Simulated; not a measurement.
# CH5GeNO: single points with varied inputs, part 2 of 2

Gaussian basis; the settings change from run to run. Earlier steps stand in the parts before.

## Step 7: revPBE/aug-pcseg-2

Options: charge +1, multiplicity 2, restricted open-shell orbitals, atoms shaken by 0.08 Å, D3(BJ) with three-body dispersion, relativity set to scalar, high accuracy.

Contents of in.yaml:

```yaml
crystal:
  periodic: [false, false, false]
  atoms:
    - {symbol: N, position_ang: [0.618287, 1.585070, -0.647083]}
    - {symbol: C, position_ang: [0.252608, 0.244536, -0.746290]}
    - {symbol: O, position_ang: [-0.032972, -0.131183, 0.586559]}
    - {symbol: Ge, position_ang: [-0.859034, -2.097420, 0.799304]}
    - {symbol: H, position_ang: [0.801037, 1.898563, -1.684877]}
    - {symbol: H, position_ang: [0.898020, 2.199315, 0.101104]}
    - {symbol: H, position_ang: [-0.075900, -0.376079, -1.578085]}
    - {symbol: H, position_ang: [0.207128, -2.339852, 1.744657]}
    - {symbol: H, position_ang: [-1.961889, -1.374937, 1.880899]}
basis:
  gaussian: {orbitals: aug-pcseg-2}
total_charge: 1
magnetization: {spin_polarized: false, initial_magnetization: 1}
hamiltonian: {xc: {name: revPBE}, dispersion: d3bjatm, pseudopotentials: {relativity: scalar}}
accuracy: high
```

On the command line:

```bash
dft run in.yaml --threads 4 --pin off --events-out ev --progress --plain --max-ram 10444MiB
```

The program printed (excerpt; [...] marks lines left out):

```text
Functional definition: revPBE
  name "revPBE"
  cite "Zhang & Yang, Phys. Rev. Lett. 80, 890 (1998) doi:10.1103/PhysRevLett.80.890"
  cite "Perdew, Burke & Ernzerhof, Phys. Rev. Lett. 77, 3865 (1996) doi:10.1103/PhysRevLett.77.3865"
[...]
4754 factors; integrals over basis functions are off by at most 4.7e-9 eV
[...]
mean field -61633.13201386 eV, -2264.9758250719 hartree, gradient 3.0e-8 eV, S^2 0.750000; 1 other end points of the search recorded, 0 dependent functions left out
reference -61633.13202227 eV, -2264.9758253812 hartree; 29, 28 occupied and 283, 284 virtual orbitals, 4754 factors
Total energy: -61633.50958966 eV, -2264.9897007269 hartree
Relativity: scalar
```

It took 18 s on 4 threads of Intel Xeon 6975P-C, shared host; peak memory 3.2 GiB.

## Step 8: BLYP/pcseg-2

Options: D3(BJ) dispersion.

Contents of in.yaml:

```yaml
crystal:
  periodic: [false, false, false]
  atoms:
    - {symbol: N, position_ang: [0.705896, 1.569485, -0.850172]}
    - {symbol: C, position_ang: [0.180091, 0.374694, -0.607612]}
    - {symbol: O, position_ang: [-0.023691, -0.045872, 0.527360]}
    - {symbol: Ge, position_ang: [-0.872501, -1.998932, 0.696769]}
    - {symbol: H, position_ang: [0.859645, 1.883443, -1.791344]}
    - {symbol: H, position_ang: [0.954456, 2.171233, -0.081431]}
    - {symbol: H, position_ang: [-0.067911, -0.229945, -1.490745]}
    - {symbol: H, position_ang: [0.230510, -2.342978, 1.790853]}
    - {symbol: H, position_ang: [-1.878095, -1.427526, 1.789321]}
basis:
  gaussian: {orbitals: pcseg-2}
hamiltonian: {xc: {name: BLYP}, dispersion: d3bj}
output: {forces: true}
```

Launched as before.

The program printed (excerpt; [...] marks lines left out):

```text
Functional definition: BLYP
  name "BLYP"
  cite "Becke, Phys. Rev. A 38, 3098 (1988) doi:10.1103/PhysRevA.38.3098"
  cite "Lee, Yang & Parr, Phys. Rev. B 37, 785 (1988) doi:10.1103/PhysRevB.37.785"
[...]
1098 factors; their error is unknown
[...]
mean field -61176.95098527 eV, -2248.2114814821 hartree, gradient 1.1e-5 eV, S^2 0.000000; 0 other end points of the search recorded, 0 dependent functions left out
[...]
reference -61176.95136041 eV, -2248.2114952682 hartree; 29, 29 occupied and 174, 174 virtual orbitals, 1098 factors
Total energy: -61177.27570751 eV, -2248.2234148042 hartree
Atom 0 at     0.705896     1.569485    -0.850172 Å, force     0.198114     0.450130    -0.128112 eV/Å
Atom 1 at     0.180091     0.374694    -0.607612 Å, force    -0.071455    -0.198573    -0.823934 eV/Å
Atom 2 at    -0.023691    -0.045872     0.527360 Å, force    -0.106178    -0.196435     1.091801 eV/Å
Atom 3 at    -0.872501    -1.998932     0.696769 Å, force    -0.169876    -0.387704    -0.241871 eV/Å
Atom 4 at     0.859645     1.883443    -1.791344 Å, force     0.067850     0.144294    -0.317894 eV/Å
Atom 5 at     0.954456     2.171233    -0.081431 Å, force     0.099687     0.236053     0.234176 eV/Å
Atom 6 at    -0.067911    -0.229945    -1.490745 Å, force    -0.028580    -0.071982    -0.148267 eV/Å
Atom 7 at     0.230510    -2.342978     1.790853 Å, force     0.151342    -0.051076     0.167553 eV/Å
Atom 8 at    -1.878095    -1.427526     1.789321 Å, force    -0.140903     0.075292     0.166548 eV/Å
Dipole moment:     0.524111     1.174834    -0.859337 e Å
```

Wall time 1.2 s (4 threads of Intel Xeon 6975P-C, shared host); peak memory 0.4 GiB.

Largest force 1.114 eV/Å, dipole 7.43 D.

## Step 9: r2SCAN50/def2-mTZVP

Options: coordinates scaled by 1.12, D4 dispersion, relativity set to none, the search for lower states set to full.

Contents of in.yaml:

```yaml
crystal:
  periodic: [false, false, false]
  atoms:
    - {symbol: N, position_ang: [0.790603, 1.757823, -0.952193]}
    - {symbol: C, position_ang: [0.201702, 0.419657, -0.680525]}
    - {symbol: O, position_ang: [-0.026534, -0.051377, 0.590644]}
    - {symbol: Ge, position_ang: [-0.977201, -2.238804, 0.780381]}
    - {symbol: H, position_ang: [0.962802, 2.109456, -2.006305]}
    - {symbol: H, position_ang: [1.068991, 2.431781, -0.091203]}
    - {symbol: H, position_ang: [-0.076060, -0.257539, -1.669634]}
    - {symbol: H, position_ang: [0.258171, -2.624136, 2.005755]}
    - {symbol: H, position_ang: [-2.103466, -1.598829, 2.004040]}
basis:
  gaussian: {orbitals: def2-mTZVP}
hamiltonian: {xc: {name: r2SCAN50}, dispersion: d4, pseudopotentials: {relativity: none}}
scf: {lower_state_search: full}
```

The command is unchanged.

The program printed (excerpt; [...] marks lines left out):

```text
Functional definition: r2SCAN50
  name "r2SCAN50"
  cite "Bursch, Neugebauer, Ehlert & Grimme, J. Chem. Phys. 156, 134105 (2022) doi:10.1063/5.0086040"
  cite "Furness, Kaplan, Ning, Perdew & Sun, J. Phys. Chem. Lett. 11, 8208 (2020) doi:10.1021/acs.jpclett.0c02405"
  cite "Furness, Kaplan, Ning, Perdew & Sun, J. Phys. Chem. Lett. 11, 9248 (2020) doi:10.1021/acs.jpclett.0c03077"
  parent r2scan
[...]
1188 factors; their error is unknown
[...]
mean field -61166.18417276 eV, -2247.8158084203 hartree, gradient 6.5e-5 eV, S^2 0.000000; 0 other end points of the search recorded, 0 dependent functions left out
reference -61166.18417976 eV, -2247.8158086775 hartree; 29, 29 occupied and 84, 84 virtual orbitals, 1188 factors
Total energy: -61166.23228249 eV, -2247.8175764201 hartree
```

Run time: 1.1 s. Hardware: 4 threads of Intel Xeon 6975P-C, shared host; peak memory 0.4 GiB.

## Step 10: CAM-B3LYP/6-31G*

Options: D3(BJ) dispersion.

Contents of in.yaml:

```yaml
crystal:
  periodic: [false, false, false]
  atoms:
    - {symbol: N, position_ang: [0.705896, 1.569485, -0.850172]}
    - {symbol: C, position_ang: [0.180091, 0.374694, -0.607612]}
    - {symbol: O, position_ang: [-0.023691, -0.045872, 0.527360]}
    - {symbol: Ge, position_ang: [-0.872501, -1.998932, 0.696769]}
    - {symbol: H, position_ang: [0.859645, 1.883443, -1.791344]}
    - {symbol: H, position_ang: [0.954456, 2.171233, -0.081431]}
    - {symbol: H, position_ang: [-0.067911, -0.229945, -1.490745]}
    - {symbol: H, position_ang: [0.230510, -2.342978, 1.790853]}
    - {symbol: H, position_ang: [-1.878095, -1.427526, 1.789321]}
basis:
  gaussian: {orbitals: "6-31G*"}
hamiltonian: {xc: {name: CAM-B3LYP}, dispersion: d3bj}
output: {forces: true}
```

The command is unchanged.

The program printed (excerpt; [...] marks lines left out):

```text
Functional definition: CAM-B3LYP
  name "CAM-B3LYP"
  cite "Yanai, Tew & Handy, Chem. Phys. Lett. 393, 51 (2004) doi:10.1016/j.cplett.2004.06.011"
  cite "Iikura, Tsuneda, Yanai & Hirao, J. Chem. Phys. 115, 3540 (2001) doi:10.1063/1.1383587"
  cite "Becke, Phys. Rev. A 38, 3098 (1988) doi:10.1103/PhysRevA.38.3098"
  cite "Lee, Yang & Parr, Phys. Rev. B 37, 785 (1988) doi:10.1103/PhysRevB.37.785"
  cite "Vosko, Wilk & Nusair, Can. J. Phys. 58, 1200 (1980) doi:10.1139/p80-159"
[...]
  # Exact exchange under (alpha + beta erf(omega r))/r, Becke's under what is left of 1/r.
[...]
877 factors; integrals over basis functions are off by at most 9.9e-4 eV
275 factors; integrals over basis functions are off by at most 9.6e-6 eV
[...]
mean field -61166.59132726 eV, -2247.8307710721 hartree, gradient 2.5e-5 eV, S^2 0.000000; 0 other end points of the search recorded, 0 dependent functions left out
[...]
Total energy: -61166.71192479 eV, -2247.8352029495 hartree
Atom 0 at     0.705896     1.569485    -0.850172 Å, force     0.029461     0.067058    -0.064989 eV/Å
Atom 1 at     0.180091     0.374694    -0.607612 Å, force    -0.034939    -0.097900    -0.385867 eV/Å
Atom 2 at    -0.023691    -0.045872     0.527360 Å, force    -0.054072    -0.106607     0.426439 eV/Å
Atom 3 at    -0.872501    -1.998932     0.696769 Å, force    -0.038553    -0.086688     0.021570 eV/Å
Atom 4 at     0.859645     1.883443    -1.791344 Å, force     0.047512     0.103219    -0.174987 eV/Å
Atom 5 at     0.954456     2.171233    -0.081431 Å, force     0.045564     0.108509     0.141786 eV/Å
Atom 6 at    -0.067911    -0.229945    -1.490745 Å, force     0.011581     0.027480     0.014296 eV/Å
Atom 7 at     0.230510    -2.342978     1.790853 Å, force    -0.005009    -0.006742     0.011473 eV/Å
Atom 8 at    -1.878095    -1.427526     1.789321 Å, force    -0.001545    -0.008330     0.010279 eV/Å
Dipole moment:     0.539339     1.208248    -0.811206 e Å
```

Run time: 1 s. Hardware: 4 threads of Intel Xeon 6975P-C, shared host; peak memory 0.4 GiB.

Largest force 0.443 eV/Å, dipole 7.45 D.

## Step 11: The runs in one table

```csv
level,charge,multiplicity,geometry,functions,energy (eV),time
BHLYP/def2-TZVP,0,1,relaxed,171,-61171.782,1.4 s
RPBE/cc-pVDZ,0,1,scaled,94,-61163.274,1.7 s
wB97/def2-mTZVPP,0,3,relaxed,128,-61174.528,2.3 s
SPW92/x2c-TZVPPall,0,1,shaken,211,-61644.286,0.9 s
MP2/pcseg-2,-1,2,relaxed,203,-61123.441,13 s
revPBE/aug-pcseg-2,1,2,shaken,312,-61633.510,18 s
BLYP/pcseg-2,0,1,relaxed,203,-61177.276,1.2 s
r2SCAN50/def2-mTZVP,0,1,scaled,113,-61166.232,1.1 s
CAM-B3LYP/6-31G*,0,1,relaxed,90,-61166.712,1 s
```

## Step 12: What came out

This closing draws on all 2 parts.

| quantity | value |
| --- | --- |
| runs | 9 |
| quickest | SPW92/x2c-TZVPPall, 0.9 s |
| slowest | revPBE/aug-pcseg-2, 18 s |
| spread of total energies, same state and geometry | 10.6 eV |
| dipole, same state and geometry | 7.43 to 7.53 D |

What this shows: Run time spans a factor of 20, from SPW92/x2c-TZVPPall to revPBE/aug-pcseg-2. The jobs differ in tasks and options as well as level. At the PBE0-D4/def2-TZVP geometry and in the same state, the sound runs without point charges leave forces up to 1.11 eV/Å (BLYP/pcseg-2), against 8.6 eV/Å where the atoms were moved. At that geometry and state the dipole changes by 1 % between the lowest and highest value.
